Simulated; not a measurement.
# Mn3Al (Fm-3m): from the first guess to the electronic structure, part 2 of 2

What volume does Mn3Al (Fm-3m) take, and is it a metal or an insulator at this level? The pressure is brought towards zero step by step, and the electronic structure follows.

DFT PBE, scalar-relativistic, plane waves, PAW. The steps go on from the part before.

### Step 6. Bands and density of states at the final cell

The input, input.yaml:

```yaml
crystal:
  lattice:
    - [0.0, 2.8678705013, 2.8678705013]
    - [2.8678705013, 0.0, 2.8678705013]
    - [2.8678705013, 2.8678705013, 0.0]
  atoms:
    - { symbol: Mn, position: [0.75, 0.75, 0.75], spin: 1.25 }
    - { symbol: Mn, position: [0.25, 0.25, 0.25], spin: 1.25 }
    - { symbol: Mn, position: [0.0, 0.0, 0.0], spin: 1.07 }
    - { symbol: Al, position: [0.5, 0.5, 0.5] }
basis:
  ecutwfc: 300
  ecutrho_ratio: 4
kpoints:
  mp_grid: { grid: [6, 6, 6] }
  band_path:
    path:
      - [[0.0, 0.0, 0.0], [0.5, 0.0, 0.5], [0.625, 0.25, 0.625]]
      - [[0.375, 0.375, 0.75], [0.0, 0.0, 0.0], [0.5, 0.5, 0.5], [0.5, 0.25, 0.75], [0.5, 0.0, 0.5]]
    npoints: 14
hamiltonian:
  xc: pbe
scf:
  occupations: { method: gaussian, width: 0.05 }
  lower_state_search: "off"
  n_extra_bands: 22
output:
  forces: true
  stress: true
  eigenvalues: true
  populations: true
  dos: { projected: true, de: 0.02, nscf_kmesh: { grid: [9, 9, 9] } }
  bader: true
magnetization:
  spin_polarized: true
checkpoint:
  read: start.run
  write: ck
  compress: false
  write_wavefunctions: false
  write_every: 100000
```

start.run is the folder with the converged state of an earlier run on this cell.

Launch:

```console
dft run input.yaml --threads 1 --pin off --max-ram 2560MiB --backend cpu --events-out ev --progress --plain --runs-dir out
```

Standard output:

```text
Warning: basis.ecutwfc = 300 eV is below the records' recommended 420 eV, and the density's cutoff is lower with it unless basis.ecutrho_ratio is high enough to keep the records' density cutoff: compare with a run at a higher cutoff
Warning: basis.ecutrho_ratio = 4 (ecutrho = 1200 eV) is below the records' recommended 1680 eV
Warning: checkpoint.read: spin seed differs: saved d8228293556e…, current 79e2e7892597…; the loaded state replaces the seed-built initial guess (but the starting_ns of a DFT+U solve that opens without the state's occupation matrices), so the run may converge into the producing seed's basin, or, where the symmetry group that follows from this deck's starting moments and starting_ns does not hold the saved magnetisation, lose that magnetisation at its first build. Where atoms have moved since the state was saved, this difference can also decide whether moments are moved with them. A self-consistent run of this deck without the state starts from its starting moments and, under a DFT+U term, its starting_ns
Warning: RAYON_NUM_THREADS=1 ignored (pool sized by the plan → 1); use --threads N
scf.n_extra_bands = 22 over 24 filled bands (N_el = 48.0): the run solves 46 bands
Engine: dft, aarch64-unknown-linux-gnu
Pseudopotentials: kind: paw
Pseudopotential: Mn, paw, valence charge 15, recommended cutoff 420 eV (normal), Mn.paw
Pseudopotential: Al, paw, valence charge 3, recommended cutoff 420 eV (normal), Al.paw
Functional definition: PBE
  parameter kappa = 0.804
  parameter beta = 0.06672455060314922
  exchange = pbe_x(kappa = kappa, mu = beta*pi^2/3)
  correlation = pbe_c(beta = beta)
Crystal: 4 atoms, lattice volume = 47.175 Å³
Basis set: ecut = 300 eV, 537 PW (Γ), exchange–correlation on 48×48×48 points (8 copies of the dense FFT grid, shifted against one another)
Bands: 46, of which v1, the nominal top of the filled ones, is band 24 counted from 1 (23 counted from 0)
Symmetry: 48 space group operations
Space group: Fm-3m (ITA 225), of the structure as read, at distance tolerance 3.6e-5 Å
Magnetic group: BNS 225.116 (UNI 1618), of the structure as read, at distance tolerance 3.6e-5 Å
k-points: 16 of 216
Non-local potential: Mn, projectors of the file, l = 0: 3, l = 1: 2, l = 2: 3, l = 3: 1
Non-local potential: Al, projectors of the file, l = 0: 2, l = 1: 2, l = 2: 1
PAW form: soft (Blöchl's): semilocal exchange-correlation on the pseudo side does not see the compensation charge
PAW one-centre angular grid: Mn, 590 points (default); XC on 64 Gauss nodes
PAW one-centre angular grid: Al, 110 points (default); XC on 64 Gauss nodes
Initial density: read from a saved state, or passed on in memory by an earlier SCF of this step, an earlier step, the calling program or the single point that the run made first
Stability of the state it starts from, as read at its close in the collinear treatment: not read negative (Ritz values of 1 − χ₀K, real part plus size of imaginary part, from 0.47 to 0.52, by its mixing steps under the symmetry group of the SCF that read it); its run was given moments
Starting moments: Σ|m| = 3.57 μB on 3 of 4 sites; this step starts from the density that it was given
Initial wavefunctions: pseudopotential atomic-orbital guess
Functional: x = pbe(κ = 0.804, μ = 0.2195149727645171), c = pbe(β = 0.06672455060314922)
iter 1 solved again at ethr=4.07e-8 eV; its pass at ethr=3.10e-3 eV (dr2=1.95e-5 eV) is discarded
SCF iter   1: F=—  HF=-12233.699161 eV  |F-HF|=—  |Δ(HF+E_count)|=         —  Δρ=2.37e-6 (↑2.34e-6 ↓2.37e-6)  dr2=1.22e-8  dr2_m=4.31e-11  M=3.307 μB ∫|m|=3.443 μB  β_m=0.30  ethr=4.07e-8  ⟨swp⟩=5.6  Hψ=10599  notcnv=0
preconditioner: auto → Kerker (q_TF=auto, 2.736 Å⁻¹)  [metal: Δε(μ)=0.013 eV  Ē_g=13.054 eV  σ=0.050 eV  W_gap=0.15  n_scr=14 (ndim 8)  ℏωp=26.5 eV  f_vac=0.000  D(μ)=6.01/eV (n_scr^D=88)]
spin=Collinear: Kerker preconditioning applied to the charge; magnetization (m = ρ↑ − ρ↓) channel mixes plain (no charge-response kernel on spin).
iter 2 met the thresholds in force, and the SCF goes on: an eigenvalue changes by 0.89 meV, over its tolerance of 0.50 meV (output.eigenvalues, Limitations)
SCF iter   2: F=-12233.699162 eV  HF=-12233.699162 eV  |F-HF|=3.00e-8  |Δ(HF+E_count)|=   7.77e-7  Δρ=4.42e-6 (↑4.42e-6 ↓3.63e-6)  dr2=3.14e-8  dr2_m=1.71e-10  M=3.307 μB ∫|m|=3.443 μB  β_m=0.30  ethr=2.55e-11  ⟨swp⟩=7.7  Hψ=5047  notcnv=0
SCF iter   3: F=-12233.699162 eV  HF=-12233.699162 eV  |F-HF|=6.37e-11  |Δ(HF+E_count)|=   1.81e-9  Δρ=2.49e-7 (↑1.43e-7 ↓2.49e-7)  dr2=7.82e-11  dr2_m=7.48e-12  M=3.307 μB ∫|m|=3.443 μB  ethr=2.55e-11  ⟨swp⟩=1.6  Hψ=3165  notcnv=0
SCF 1 converged in 3 iterations: F = -12233.699162 eV  dr2 = 7.82e-11
NSCF: frozen V_eff on 86 k-points
NSCF: frozen V_eff on 35 k-points
SCF converged after 3 iterations
an eigenvalue changed by more than its tolerance at an iteration that met the thresholds in force, so the SCF went on 1 time: the last check found none over its tolerance
Magnetization: 3.3074 μB (25.6537 up, 22.3463 down)
Absolute magnetization: 3.4549 μB (∫|ρ↑−ρ↓|, with the PAW one-centre terms)
Spin contamination: 0.0676 ħ² per cell (⟨S²⟩ above its minimum at these occupations)
Per-site moments (μB) at R_I (Å): [(1.138900608210546, 1.0245050924170478), (1.1389006082105464, 1.024505092417048), (0.9711195282812494, 1.024505092417048), (-0.02086816402039522, 1.0245050924170478)]
Free energy (F): -12233.699162 eV
Harris-Foulkes:  -12233.699162 eV  (|F-HF|=6.37e-11)
Internal energy: -12233.691643 eV  (E = F + TS)
E sigma→0 (E₀):  -12233.695403 eV
Entropy (-TS):   -0.007519 eV (-1.880 meV/atom)
Fermi energy:    16.371324 eV
--- Per-component energies (eV) ---
  E_band       = -606.320976
  E_kinetic    = 950.160672
  E_local      = -5890.411224  (includes V_loc(G=0)·N_el)
  E_nonlocal   = 735.494053
  E_hartree    = 2489.803413
  E_xc         = -386.048368
  E_vxc        = -472.540660  (∫ρ·V_xc dr)
  E_paw        = -4370.322118  (= ΣΔE_a)
  E_vpaw       = -908.630754  (= ΣTr[D̂ρ^β])
  E_aug_tail   = -0.000043  (compensation charges beyond the density's cutoff)
  E_ewald      = -5762.368028
  E_smearing   = -0.007519  (= −TS)
  E_closure    = 0.000000  (closes the sum)
  Σ components = -12233.699162   (vs F -12233.699162, Δ=0.00e0)
--- Forces (eV/Å), atoms counted from 1 ---
  atom   1  Mn    -0.00000000     0.00000000    -0.00000000
  atom   2  Mn     0.00000000     0.00000000     0.00000000
  atom   3  Mn    -0.00000000     0.00000000    -0.00000000
  atom   4  Al     0.00000000     0.00000000    -0.00000000
  max |Σ_I F_I| component: 1.16e-18 eV/Å
--- Stress (GPa, compression-positive) ---
       -0.031497      -0.000000      -0.000000
        0.000000      -0.031497      -0.000000
        0.000000      -0.000000      -0.031497
  P = ⅓ Tr σ = -0.0315 GPa (-0.315 kbar)
--- Band table (eV; the first three rows and the last of 32) ---
  k-point 0 ↑: bands = ["-63.3294", "-63.2001", "-63.1786", "-32.1104", "-32.1104", "-32.1104", "-31.9943", "-31.9943", "-31.9943", "-31.8178", "-31.8178", "-31.8178", "6.9553", "12.7402", "12.7402", "13.0193", "13.0193", "13.0193", "14.4410", "14.4410", "14.4410", "16.3048", "16.3048", "16.3048", "16.4058", "16.4058", "17.0061", "17.0061", "22.7369", "22.7369", "22.7369", "22.7812", "22.7812", "22.7812", "23.5231", "25.8473", "25.8473", "25.8473", "27.4854", "28.7639", "28.7639", "35.8692", "39.4409", "39.4409", "39.4409", "41.6974"]
  k-point 1 ↑: bands = ["-63.3228", "-63.2018", "-63.1836", "-32.1284", "-32.1249", "-32.1249", "-31.9830", "-31.9830", "-31.9624", "-31.8379", "-31.8163", "-31.8163", "7.3590", "12.6420", "12.6420", "12.7890", "13.3588", "13.3588", "14.3529", "14.3924", "14.3924", "15.8702", "16.0298", "16.0298", "16.3802", "16.3802", "17.0395", "17.0395", "20.2914", "22.0472", "22.0472", "22.7757", "23.2356", "23.2356", "24.8069", "25.6348", "25.6348", "26.7549", "29.2860", "30.2693", "30.2693", "36.9823", "36.9823", "37.0459", "39.4427", "39.8168"]
  k-point 2 ↑: bands = ["-63.3073", "-63.2070", "-63.1940", "-32.1489", "-32.1489", "-32.1296", "-31.9644", "-31.9644", "-31.9394", "-31.8590", "-31.8144", "-31.8144", "8.4866", "11.9816", "12.7106", "12.7106", "13.8483", "13.8483", "13.9413", "14.3709", "14.3709", "15.4906", "15.4906", "15.4973", "16.3437", "16.3437", "16.9722", "16.9722", "18.0872", "21.7024", "21.7024", "22.5281", "22.5281", "22.5693", "25.6933", "26.9309", "26.9309", "28.5505", "32.5389", "32.5389", "33.5839", "34.3042", "34.3042", "35.5405", "39.8845", "40.9439"]
  k-point 15 ↓: bands = ["-62.1586", "-61.9507", "-61.9464", "-31.0666", "-31.0320", "-30.9600", "-30.7770", "-30.6686", "-30.6633", "-30.6550", "-30.6320", "-30.6265", "10.6012", "11.7859", "12.6268", "13.1486", "14.7229", "14.7236", "14.9075", "15.0915", "15.4822", "16.0303", "16.3968", "16.9512", "17.3616", "17.3898", "17.6981", "17.9875", "18.2245", "18.3128", "18.4171", "23.9580", "23.9844", "26.7080", "26.9588", "29.6690", "31.0349", "31.0884", "31.7434", "32.7642", "34.1516", "34.7026", "35.1882", "36.4139", "36.9081", "38.1421"]
--- Löwdin populations: 4 sites ---
  site symbol       q [e]    m [muB]
     0     Mn     14.6426     1.2235
     1     Mn     14.6426     1.2235
     2     Mn     14.5609     0.9865
     3     Al      3.6982    -0.1059
  spilling = 0.009494 (of n_electrons = 48.000000)
--- Bader charges: 4 sites ---
  site symbol  charge [e]  shift [e]    m [muB]
     0     Mn     -0.6614     0.0012     1.1744
     1     Mn     -0.6614     0.0012     1.1744
     2     Mn     -0.0728     0.0001     0.9927
     3     Al      1.3955     0.0025    -0.0340
  estimated error of the sums over rays = 1.2e-3 e
```

Wall time 42 s (1 thread of Arm Neoverse V1, shared host); peak memory 0.36 GiB.

Read off: volume 11.794 Å³/atom, pressure -0.03 GPa, no gap, moments in the atoms' spheres Mn 1.14, 0.97 μB.

Levels next to the Fermi level at the named points, in eV from the Fermi level:

```csv
point,filled,empty
Γ ↑,-0.07 -0.07 -0.07,0.03 0.03 0.64
X ↑,-0.56 -0.28 -0.04,0.30 0.59 0.70
U ↑,-0.80 -0.49 -0.22,0.51 0.73 0.79
K ↑,-0.80 -0.49 -0.22,0.51 0.73 0.79
L ↑,-1.11 -0.04 -0.04,0.51 0.51 0.92
W ↑,-0.78 -0.39 -0.05,0.38 0.38 1.03
Γ ↓,-1.52 -1.52 -1.52,1.12 1.12 1.12
X ↓,-1.36 -1.02 -1.02,0.15 0.15 0.17
U ↓,-0.86 -0.37 -0.21,0.41 1.01 1.04
K ↓,-0.86 -0.37 -0.21,0.41 1.01 1.04
L ↓,-0.15 -0.15 -0.11,1.19 1.19 1.61
W ↓,-0.59 -0.59 0.00,0.47 1.13 1.13
```

Bands that cross the Fermi level on the path (counted from 0), with the number of crossings: 24 ↑: 3, 25 ↑: 3, 21 ↓: 4, 22 ↓: 4, 23 ↓: 2.

The density of states, summed over windows 1 eV wide (Fermi level at zero):

```csv
from,to,up,down,Mn 3d,Al 3p,Mn 4s,Al 3s
-7,-6,0.58,0.47,0.20,0.09,0.26,0.47
-6,-5,0.16,0.19,0.09,0.09,0.07,0.09
-5,-4,0.95,0.73,0.70,0.56,0.27,0.12
-4,-3,1.98,0.88,1.93,0.54,0.32,0.04
-3,-2,2.96,2.12,4.27,0.45,0.26,0.01
-2,-1,3.27,3.58,5.99,0.51,0.07,0.05
-1,0,3.11,1.92,4.59,0.19,0.06,0.07
0,1,2.87,1.85,4.52,0.07,0.06,0.02
1,2,1.02,4.36,4.92,0.25,0.11,0.04
2,3,0.71,1.07,1.06,0.39,0.16,0.05
3,4,0.50,0.68,0.48,0.36,0.12,0.05
4,5,0.32,0.46,0.22,0.26,0.07,0.04
5,6,0.27,0.26,0.10,0.17,0.07,0.05
```

The projection uses the shells of the potentials' files: it has no valence p orbitals on Mn, so such weight is missing from the shares.

Spin moments on the atoms, as numbers (put along z; the direction is arbitrary without spin–orbit coupling):

```csv
atom,x (μB),y (μB),z (μB)
Mn1,0.00,0.00,1.14
Mn2,0.00,0.00,1.14
Mn3,0.00,0.00,0.97
```

### Step 7. Outcome

What follows sums up all 2 parts. Changes of volume or cell count from the first structure of part 1.

| quantity | value |
| --- | --- |
| space group | Fm-3m (No. 225) |
| conventional cell | a = 5.736 Å, b = 5.736 Å, c = 5.736 Å, α = 90.00°, β = 90.00°, γ = 90.00° |
| volume | 11.794 Å³/atom |
| pressure | -0.03 GPa |
| gap | none (metal) |
| states at the Fermi level | about 5 (mean within 0.5 eV; 7.5 at the level itself) per eV per cell |
| spin moments in spheres | Mn 1.14, 0.97 μB |
| Bader charges | Mn -0.66, -0.07; Al +1.40 e |

In words: From the first run shown, the volume went from 11.67 to 11.79 Å³/atom (+1.0 %) in 3 runs, where the pressure is zero within 0.03 GPa. Only this one magnetic order is considered here. Bands cross the Fermi level, so it is a metal at this level; the largest share of the states at the Fermi level is Mn 3d (95 % of the projected weight). Al gives up the most charge, +1.40 e by Bader's partition.

These runs use a low cutoff (300 eV) and a coarse mesh on purpose, to show what cheap settings give: their numbers aren't properties of the material.
